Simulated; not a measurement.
# P2W (001): surface energy and levels, part 3 of 4

Aim: for P2W, cut the (001) surface, relax it and get its surface energy and levels.

DFT PBEsol, scalar-relativistic, plane waves, PAW.

### Step 6. All atoms of the slab relaxed

Contents of input.yaml:

```yaml
crystal:
  lattice:
    - [3.1472024722, 0.0, 0.0]
    - [-1.5736012361, 4.2282262513, 0.0]
    - [0.0, 0.0, 26.2534370937]
  atoms:
    - { symbol: W, position: [0.2839846354, 0.5679692709, 0.2856768801] }
    - { symbol: P, position: [0.5705845839, 0.1411691678, 0.3118308527] }
    - { symbol: P, position: [0.8595751812, 0.7191503624, 0.3616517786] }
    - { symbol: W, position: [0.1461751297, 0.2923502594, 0.3878057512] }
    - { symbol: P, position: [0.558139043, 0.1162780859, 0.4544765278] }
    - { symbol: P, position: [0.3021804873, 0.6043609746, 0.4666646117] }
    - { symbol: W, position: [0.7141444006, 0.4282888011, 0.5333353883] }
    - { symbol: P, position: [0.000744349, 0.0014886981, 0.559489361] }
    - { symbol: P, position: [0.2897349463, 0.5794698927, 0.6093102868] }
    - { symbol: W, position: [0.5763348948, 0.1526697897, 0.6354642595] }
    - { symbol: P, position: [0.9882988081, 0.9765976162, 0.7021350361] }
    - { symbol: P, position: [0.7323402524, 0.4646805049, 0.7143231199] }
basis:
  ecutwfc: 420
kpoints:
  mp_grid: { grid: [12, 8, 1] }
hamiltonian:
  xc: pbesol
scf:
  occupations: { method: gaussian, width: 0.1 }
output:
  forces: true
  eigenvalues: true
  write_density: true
  write_potential: true
  elf: true
  volumetric_format: npy
relax:
  adjacent_minimum: "off"
  f_tol: 0.02
  max_steps: 60
efield:
  axis: 3
  dipole_correction: true
  ramp_width: 0.04
```

Started as:

```bash
dft run input.yaml --threads 2 --pin off --max-ram 5632MiB --backend cpu --events-out ev --progress --plain --runs-dir out
```

Log:

```text
Warning: crystal.symmetry: narrowed to the stabiliser of the k-point mesh — unitary ops 2 → 1; excluded 1 operation that carries a point of the 12×8×1 mesh (shift [0, 0, 0]) off the mesh (the run samples exactly the mesh kpoints.mp_grid names, as under crystal.symmetry.detect: false, and its converged state has the mesh's symmetry, not the crystal's; ε∞, the Born charges and the force constants of a linear response (`dielectric:` by the response, `phonons.method: dfpt`) are averaged over those of the crystal's operations that the state keeps within a tolerance, where `mesh_tensors`, `unaveraged_element` or `gamma_mean_max_change_ev_ang2` stands beside them; a row that `dielectric.field_direction` solves alone is averaged likewise, with nothing beside; a Γ-centred mesh of equal divisions is mapped onto itself by every operation and keeps the whole group, as does a half-shifted one under kpoints.further_shifts: images)
Warning: RAYON_NUM_THREADS=2 ignored (pool sized by the plan → 2); use --threads N
Engine: dft, aarch64-unknown-linux-gnu
Pseudopotentials: kind: paw
Pseudopotential: W, paw, valence charge 14, recommended cutoff 420 eV (normal), W.paw
Pseudopotential: P, paw, valence charge 5, recommended cutoff 420 eV (normal), P.paw
Functional definition: PBEsol
  exchange = pbesol_x
  correlation = pbesol_c
Crystal: 12 atoms, lattice volume = 349.357 Å³
Basis set: ecut = 420 eV, 6885 PW (Γ), exchange–correlation on 48×64×360 points (8 copies of the dense FFT grid, shifted against one another)
Bands: 60, of which v1, the nominal top of the filled ones, is band 48 counted from 1 (47 counted from 0)
Symmetry: 1 space group operations
k-points: 50 of 96 (time reversal used)
Non-local potential: W, projectors of the file, l = 0: 3, l = 1: 2, l = 2: 2, l = 3: 1
Non-local potential: P, projectors of the file, l = 0: 2, l = 1: 2, l = 2: 2
PAW form: soft (Blöchl's): semilocal exchange-correlation on the pseudo side does not see the compensation charge
PAW frozen core: W, regenerated for the run's functional, and the local potential with it (the file was generated under x = pbe(κ = 0.804, μ = 0.2195149727645171), c = pbe(β = 0.06672455060314922))
PAW frozen core: P, regenerated for the run's functional, and the local potential with it (the file was generated under x = pbe(κ = 0.804, μ = 0.2195149727645171), c = pbe(β = 0.06672455060314922))
PAW one-centre angular grid: W, 590 points (default); XC on 64 Gauss nodes
PAW one-centre angular grid: P, 110 points (default); XC on 64 Gauss nodes
Initial density: superposition of atomic densities (neutral atoms: chi_scale 0, normalization atom), corrected by the library's trained network
Initial wavefunctions: pseudopotential atomic-orbital guess
Functional: x = pbesol(κ = 0.804, μ = 0.12345679012345678), c = pbesol(β = 0.046)
SCF iter   1: F=—  HF=-46947.658490 eV  |F-HF|=—  |Δ(HF+E_count)|=         —  Δρ=7.62e-3  dr2=4.19e0  ethr=1.77e-3  p=0.006 e·Å  D=3.26e-3 V/Å  ΔV_dip=-0.09 eV  dr2_dipole=4.11e0  V_vac-E_F(+/−)=4.72/4.81 eV  ⟨swp⟩=9.5  Hψ=16829  notcnv=0
efield: sawtooth ramp at fractional position 0.9800 (placed from the atoms, in the widest stretch of the axis that holds none; the zero of the levels goes with the place), width 0.0400; the density the first Hamiltonian is built on has a dipole p = 0.006 e·Å; the dipole correction subtracts the counter field D = 3.26e-3 V/Å, which shifts the + side's vacuum level by -0.09 eV against the − side's; the planar-averaged density in the ramp window peaks in size at 6.6e-5 e/Å³
preconditioner: auto → LDOS  [metal: Δε(μ)=0.008 eV  Ē_g=7.475 eV  σ=0.100 eV  W_gap=0.05  n_scr=64 (ndim 8)  ℏωp=15.9 eV  f_vac=0.439  D(μ)=8.61/eV (n_scr^D=42)  β→1.0]
SCF iter   2: F=—  HF=-46947.550273 eV  |F-HF|=—  |Δ(HF+E_count)|=   1.08e-1  Δρ=3.43e-3  dr2=8.06e-2  ethr=1.77e-3  p=-0.079 e·Å  D=-4.10e-2 V/Å  ΔV_dip=1.08 eV  dr2_dipole=1.11e-4  V_vac-E_F(+/−)=5.43/4.35 eV  ⟨swp⟩=2.0  Hψ=3930  notcnv=0  defer=174
SCF iter   3: F=—  HF=-46947.547759 eV  |F-HF|=—  |Δ(HF+E_count)|=   2.51e-3  Δρ=1.99e-3  dr2=4.61e-2  ethr=8.40e-5  p=-0.072 e·Å  D=-3.75e-2 V/Å  ΔV_dip=0.99 eV  dr2_dipole=4.61e-4  V_vac-E_F(+/−)=5.42/4.44 eV  ⟨swp⟩=2.3  Hψ=5452  notcnv=0  defer=180
SCF iter   4: F=—  HF=-46947.541423 eV  |F-HF|=—  |Δ(HF+E_count)|=   6.34e-3  Δρ=4.45e-4  dr2=1.46e-3  ethr=4.81e-5  p=-0.076 e·Å  D=-3.94e-2 V/Å  ΔV_dip=1.04 eV  dr2_dipole=1.35e-5  V_vac-E_F(+/−)=5.41/4.38 eV  ⟨swp⟩=2.2  Hψ=4653  notcnv=0  defer=180
SCF iter   5: F=—  HF=-46947.541103 eV  |F-HF|=—  |Δ(HF+E_count)|=   3.19e-4  Δρ=1.57e-4  dr2=3.57e-4  ethr=1.52e-6  p=-0.077 e·Å  D=-4.01e-2 V/Å  ΔV_dip=1.05 eV  dr2_dipole=2.02e-6  V_vac-E_F(+/−)=5.42/4.36 eV  ⟨swp⟩=2.9  Hψ=5774  notcnv=0  defer=162
SCF iter   6: F=—  HF=-46947.541070 eV  |F-HF|=—  |Δ(HF+E_count)|=   3.33e-5  Δρ=7.86e-5  dr2=1.11e-4  ethr=3.72e-7  p=-0.078 e·Å  D=-4.04e-2 V/Å  ΔV_dip=1.06 eV  dr2_dipole=6.73e-8  V_vac-E_F(+/−)=5.42/4.36 eV  ⟨swp⟩=2.4  Hψ=4312  notcnv=0  defer=162
SCF iter   7: F=-46947.541059 eV  HF=-46947.541065 eV  |F-HF|=5.62e-6  |Δ(HF+E_count)|=   5.29e-6  Δρ=2.30e-5  dr2=8.89e-6  ethr=1.04e-8  p=-0.079 e·Å  D=-4.08e-2 V/Å  ΔV_dip=1.07 eV  dr2_dipole=2.04e-7  V_vac-E_F(+/−)=5.42/4.34 eV  ⟨swp⟩=25.8  Hψ=36706  notcnv=0
SCF 1 converged in 7 iterations: F = -46947.541059 eV  dr2 = 8.89e-6
relax step   1: F+E_penalty+E_count = -46947.54105917 eV  Δ(F+E_penalty+E_count) = +0.000e0 eV  max|allowed force component| = 2.199e0 eV/Å  Δτ_max = 0.0000 Å  (7 SCF iters, dr2 threshold 1.00e-5 eV, accepted)
[... from here on, the SCF cycles and remarks between the steps are left out ...]
relax step   2: F+E_penalty+E_count = -46947.98590722 eV  Δ(F+E_penalty+E_count) = -4.448e-1 eV  max|allowed force component| = 1.037e0 eV/Å  Δτ_max = 0.1948 Å  (6 SCF iters, dr2 threshold 1.00e-4 eV, accepted)
relax step   3: F+E_penalty+E_count = -46948.16040860 eV  Δ(F+E_penalty+E_count) = -1.745e-1 eV  max|allowed force component| = 5.684e-1 eV/Å  Δτ_max = 0.1936 Å  (6 SCF iters, dr2 threshold 6.72e-5 eV, accepted)
relax step   4: F+E_penalty+E_count = -46948.26697709 eV  Δ(F+E_penalty+E_count) = -1.066e-1 eV  max|allowed force component| = 4.696e-1 eV/Å  Δτ_max = 0.2000 Å  (5 SCF iters, dr2 threshold 7.18e-5 eV, accepted)
relax step   5: F+E_penalty+E_count = -46948.31501392 eV  Δ(F+E_penalty+E_count) = -4.804e-2 eV  max|allowed force component| = 4.584e-1 eV/Å  Δτ_max = 0.1147 Å  (5 SCF iters, dr2 threshold 6.63e-5 eV, accepted)
relax step   6: F+E_penalty+E_count = -46948.35502235 eV  Δ(F+E_penalty+E_count) = -4.001e-2 eV  max|allowed force component| = 2.612e-1 eV/Å  Δτ_max = 0.0903 Å  (5 SCF iters, dr2 threshold 1.00e-4 eV, accepted)
relax step   7: F+E_penalty+E_count = -46948.47091998 eV  Δ(F+E_penalty+E_count) = -1.159e-1 eV  max|allowed force component| = 6.506e-1 eV/Å  Δτ_max = 0.1964 Å  (6 SCF iters, dr2 threshold 2.22e-5 eV, accepted)
relax step   8: F+E_penalty+E_count = -46948.69462162 eV  Δ(F+E_penalty+E_count) = -2.237e-1 eV  max|allowed force component| = 8.476e-1 eV/Å  Δτ_max = 0.1951 Å  (6 SCF iters, dr2 threshold 1.00e-4 eV, accepted)
relax step   9: F+E_penalty+E_count = -46948.87321717 eV  Δ(F+E_penalty+E_count) = -1.786e-1 eV  max|allowed force component| = 6.175e-1 eV/Å  Δτ_max = 0.1940 Å  (6 SCF iters, dr2 threshold 1.00e-4 eV, accepted)
relax step  10: F+E_penalty+E_count = -46948.90912147 eV  Δ(F+E_penalty+E_count) = -3.590e-2 eV  max|allowed force component| = 5.342e-1 eV/Å  Δτ_max = 0.1950 Å  (6 SCF iters, dr2 threshold 1.00e-4 eV, accepted)
relax step  11: F+E_penalty+E_count = -46948.93498680 eV  Δ(F+E_penalty+E_count) = -2.587e-2 eV  max|allowed force component| = 2.221e-1 eV/Å  Δτ_max = 0.1687 Å  (5 SCF iters, dr2 threshold 1.00e-4 eV, accepted)
relax step  12: F+E_penalty+E_count = -46948.95655253 eV  Δ(F+E_penalty+E_count) = -2.157e-2 eV  max|allowed force component| = 7.997e-2 eV/Å  Δτ_max = 0.0959 Å  (5 SCF iters, dr2 threshold 8.53e-6 eV, accepted)
relax step  13: F+E_penalty+E_count = -46948.95612859 eV  Δ(F+E_penalty+E_count) = +4.239e-4 eV  max|allowed force component| = 9.511e-2 eV/Å  Δτ_max = 0.0257 Å  (5 SCF iters, dr2 threshold 8.29e-7 eV, rejected (line search))
relax step  14: F+E_penalty+E_count = -46948.95738311 eV  Δ(F+E_penalty+E_count) = -8.306e-4 eV  max|allowed force component| = 3.760e-2 eV/Å  Δτ_max = 0.0128 Å  (5 SCF iters, accepted)
relax step  15: F+E_penalty+E_count = -46948.95751692 eV  Δ(F+E_penalty+E_count) = -1.338e-4 eV  max|allowed force component| = 6.535e-3 eV/Å  Δτ_max = 0.0026 Å  (4 SCF iters, accepted)
WARN: The output density's exchange-correlation potential varies sharply where the density is thin. Do not read a vacuum level from v_tot or v_xc, or from such a field of the output density. On a cell that repeats whose density bears no net charge and no dipole along the vacuum's axis use v_es (v_loc + v_h of the components); under efield.dipole_correction with no amplitude use v_es + v_field, which holds any external_charges[].barrier, or the levels of the report's work_function block, which leave it out; under a non-zero efield.amplitude the vacuum is tilted and has no level; on a cell that repeats and bears such a dipole with no correction it is tilted too, and efield.dipole_correction with no amplitude gives each side of its ramp a level where efield: is served; in a cell that repeats whose density bears a net charge (total_charge, or a fill off its count) it is curved and has none; of a slab under crystal.periodic whose density bears no net charge use v_es, which has a level on each side, short of where the two are joined; of another it falls or rises all the way out and has none; of a slab beside external_charges read slab_vacuum_level instead, which it has where they leave it neutral. The grid or the basis barely resolves most such structure, and the values can differ between equally converged runs; as a rule a tighter scf.convergence.dr2_threshold does not remove it. Where the density itself ripples (under the LDA too) a higher basis.ecutwfc lessens it. The files hold the spikes' plane waves up to the density's cutoff. Files: v_tot_of_output_density and the like, and their columns of v_z.tsv (output.write_potential); v_xc_of_output_density and the like, and their columns of v_comp_z.tsv (output.write_potential_components). Measured: with its Gaussian average of σ = 0.25 Å subtracted twice, the exchange-correlation potential is over 0.1 eV at 1 of the grid points where the equally averaged density (valence and model cores) is under 1e-3 e/Å³, and 0.103 eV at the most among them, at an averaged density of 9.9e-9 e/Å³. The input density's (outcome.potential() and, of a run that writes arrays, v_tot and v_xc) is over 0.1 eV, so measured, at 95 points of its own thin density, 0.127 eV at the most. See output.write_potential in the manual, Limitations
SCF converged after 4 iterations
Free energy (F): -46948.957517 eV
Harris-Foulkes:  -46948.957517 eV  (|F-HF|=3.08e-8)
Internal energy: -46948.931750 eV  (E = F + TS)
E sigma→0 (E₀):  -46948.944633 eV
Entropy (-TS):   -0.025767 eV (-2.147 meV/atom)
Fermi energy:    5.238582 eV
Dipole field:    D = 0.009178 V/Å  (p = 0.017719 e·Å, saw-weighted, corrected)
Work function:   Φ+ = 4.8889 eV   Φ− = 5.1299 eV
Levels:          The Fermi level and band energies are counted from a zero that moves with the ramp; work functions are not
--- Per-component energies (eV) ---
  E_band       = -1363.505148
  E_kinetic    = 2387.433139
  E_local      = -79809.066871  (includes V_loc(G=0)·N_el)
  E_nonlocal   = 283.138702
  E_hartree    = 38899.498356
  E_xc         = -1557.940530
  E_vxc        = -1452.003853  (∫ρ·V_xc dr)
  E_paw        = -38178.715477  (= ΣΔE_a)
  E_vpaw       = -572.272565  (= ΣTr[D̂ρ^β])
  E_aug_tail   = -0.000222  (compensation charges beyond the density's cutoff)
  E_efield     = 0.000081  (sawtooth field / dipole correction)
  E_vefield    = 0.281080  (∫n·V_field dr)
  E_ewald      = 31025.465134
  E_core_change = 1.255937  (= ΣΔE_core)
  E_smearing   = -0.025767  (= −TS)
  E_closure    = -0.000000  (closes the sum)
  Σ components = -46948.957517   (vs F -46948.957517, Δ=0.00e0)
--- Forces (eV/Å), atoms counted from 1 ---
  atom   1  W      0.00033822    -0.00051046    -0.00129272
  atom   2  P     -0.00022320    -0.00272743    -0.00230302
  atom   3  P     -0.00012990     0.00653907     0.00068147
  atom   4  W      0.00001971    -0.00208653     0.00012231
  atom   5  P     -0.00001498    -0.00156360     0.00110002
  atom   6  P     -0.00013288    -0.00150729     0.00310869
  atom   7  W      0.00059093     0.00369388     0.00222281
  atom   8  P      0.00011305    -0.00112455    -0.00330836
  atom   9  P     -0.00063527    -0.00014208    -0.00115503
  atom  10  W     -0.00062075    -0.00112676     0.00410791
  atom  11  P     -0.00071772    -0.00005923    -0.00112464
  atom  12  P      0.00141216     0.00066713    -0.00222047
  max |Σ_I F_I| component: 6.10e-5 eV/Å
--- Band table (eV; the first three rows and the last of 50) ---
  k-point 0: bands = ["-68.9641", "-68.7867", "-68.7507", "-68.4078", "-33.3505", "-33.3015", "-33.2582", "-33.1772", "-33.0985", "-33.0401", "-33.0377", "-33.0012", "-32.9629", "-32.7842", "-32.6598", "-32.6131", "-10.1219", "-9.3246", "-8.3979", "-7.7173", "-5.7139", "-5.2250", "-3.3576", "-2.2877", "-2.0357", "-1.2803", "-1.0904", "-0.3898", "-0.0196", "0.2455", "0.8153", "1.0993", "1.5422", "1.5962", "1.8774", "1.8982", "1.9828", "2.3716", "2.3921", "2.6990", "2.7925", "3.3024", "3.4284", "3.5526", "3.8033", "4.5972", "4.8080", "4.8126", "5.6969", "6.1879", "6.3472", "7.1003", "7.3027", "7.6344", "7.8531", "8.1517", "8.5685", "8.7522", "8.8421", "9.0858"]
[... 3 lines left out ...]
--- Relaxed structure (15 steps of the walk, 14 accepted, 0 SCFs on fresh bases) ---
  F+E_penalty+E_count = -46948.95751692 eV   max|allowed force component| = 6.535e-3 eV/Å
  atoms:
    - { symbol: W, position: [0.40938495174915296, 0.8187594046302353, 0.30979996151458966] }
    - { symbol: P, position: [0.6943884695029516, 0.38828816615932243, 0.28553564934835557] }
    - { symbol: P, position: [0.846456725400635, 0.6928736946581677, 0.37303637200890816] }
    - { symbol: W, position: [0.12139187500786484, 0.24282542234163024, 0.38583079773374007] }
    - { symbol: P, position: [0.540486226673862, 0.08091508623612174, 0.4517530985517641] }
    - { symbol: P, position: [0.28382320979341213, 0.5677016890766772, 0.4659756429032707] }
    - { symbol: W, position: [0.6947145508278194, 0.38944084675696317, 0.531538413412818] }
    - { symbol: P, position: [-0.01891729510993229, -0.03785428175042351, 0.5566304582257545] }
    - { symbol: P, position: [0.2673081876689638, 0.535119668802506, 0.6106111207447937] }
    - { symbol: W, position: [0.5548229693095423, 0.1100420697919644, 0.6309757396703399] }
    - { symbol: P, position: [0.9693578016075071, 0.9383753121390618, 0.701478263465218] }
    - { symbol: P, position: [0.6590190394182209, 0.31798634485777383, 0.7189983361204474] }
```

Wall time 14 min (2 threads of Arm Neoverse V2, shared host); peak memory 1.1 GiB.

Relaxation path:

```
step  energy from step 1 (eV/cell)  largest force component (eV/Å)
   1                        0.0000                          2.1988
   2                       -0.4448                          1.0367
   3                       -0.6193                          0.5684
   4                       -0.7259                          0.4696
   5                       -0.7740                          0.4584
   6                       -0.8140                          0.2612
   7                       -0.9299                          0.6506
   8                       -1.1536                          0.8476
   9                       -1.3322                          0.6175
  10                       -1.3681                          0.5342
  11                       -1.3939                          0.2221
  12                       -1.4155                          0.0800
  13                       -1.4151                          0.0951
  14                       -1.4163                          0.0376
  15                       -1.4165                          0.0065
```

Step 1 is the start. Step 13 was tried and not accepted.

Read from this run: work function 4.89 eV (top face), 5.13 eV (bottom face); dipole along +c 0.018 e·Å per cell.

Plane-averaged electrostatic potential energy of an electron across the slab, counted from the Fermi level:

(z (Å), V (eV)): (1.75, 5.13), (2.33, 5.13), (2.63, 5.13), (3.21, 5.13), (3.50, 5.13), (4.08, 5.13), (4.67, 5.12), (4.96, 5.10), (5.54, 4.97), (6.13, 4.28), (6.42, 3.20), (7.00, -4.10), (7.29, -10.07), (7.88, -16.44), (8.46, -10.03), (8.75, -6.22), (9.33, -9.56), (9.63, -16.31), (10.21, -17.84), (10.79, -6.08), (11.08, -3.51), (11.67, -12.40), (11.96, -16.54), (12.54, -9.83), (13.13, -3.45), (13.42, -6.88), (14.00, -14.98), (14.59, -14.71), (14.88, -10.11), (15.46, -6.36), (15.75, -11.19), (16.34, -17.92), (16.92, -9.91), (17.21, -4.84), (17.79, -3.05), (18.09, -8.02), (18.67, -15.64), (19.25, -6.42), (19.54, -0.74), (20.13, 3.92), (20.42, 4.49), (21.00, 4.82), (21.59, 4.88), (21.88, 4.88), (22.46, 4.89), (23.04, 4.89), (23.34, 4.89), (23.92, 4.89), (24.21, 4.89), (24.79, 4.89)

Axes a, b and c in the maps are those of this run's conventional cell (a, b, c = 8.456, 3.147, 26.253 Å).

Density in a lattice plane of the grid's cell (edges 8.46 and 26.25 Å, at 0.000 of the third edge), which holds W and P.

Ten even steps from ' ' (0.00 e/Å³) to '@' (5.06 e/Å³):
```
                
                
                
                
          ..    
          ..  ..
        ++==    
      ......    
          ==++..
    ..    ....  
    ....  ..    
..@@          ..
  ..  ..      ..
      @@--....  
                
                
                
                
                
                
```
Columns run along the first of these edges and rows up along the second, over one cell in 8 and 20 even steps from the bottom left corner. Atoms in the plane (fractional): W at (0.41, 0.31), P at (0.69, 0.29), P at (0.85, 0.37), W at (0.12, 0.39), P at (0.54, 0.45), P at (0.28, 0.47), W at (0.69, 0.53), P at (0.98, 0.56), P at (0.27, 0.61), W at (0.56, 0.63), P at (0.97, 0.70), P at (0.66, 0.72).

ELF in the same plane.

Ten even steps from ' ' (0.00) to '@' (0.93):
```
                
                
                
          ==::  
##..    ::@@@@==
  ::  ..::++%%@@
**--**++##++::..
##--  %%----::..
  ++==  ::++**@@
..::%%--==----::
::--++@@  ==..  
::++::  --==##%%
------::::--++**
==..--++++%%++==
..  ::..--@@%%::
          ....  
                
                
                
                
```
Columns run along the first of these edges and rows up along the second, over one cell in 8 and 20 even steps from the bottom left corner. Atoms in the plane (fractional): W at (0.41, 0.31), P at (0.69, 0.29), P at (0.85, 0.37), W at (0.12, 0.39), P at (0.54, 0.45), P at (0.28, 0.47), W at (0.69, 0.53), P at (0.98, 0.56), P at (0.27, 0.61), W at (0.56, 0.63), P at (0.97, 0.70), P at (0.66, 0.72).

Both are smooth fields of the valence electrons: close to the nuclei they are not physical.

Maxima of ELF outside the ion cores: 0.96 beside P, off the lines to its neighbours, 0.7 Å from P; 0.92 in the shell around P, 0.7 Å from P; 0.90 on the P–P line, 0.8 Å from P.

(Continued in part 4 of 4.)
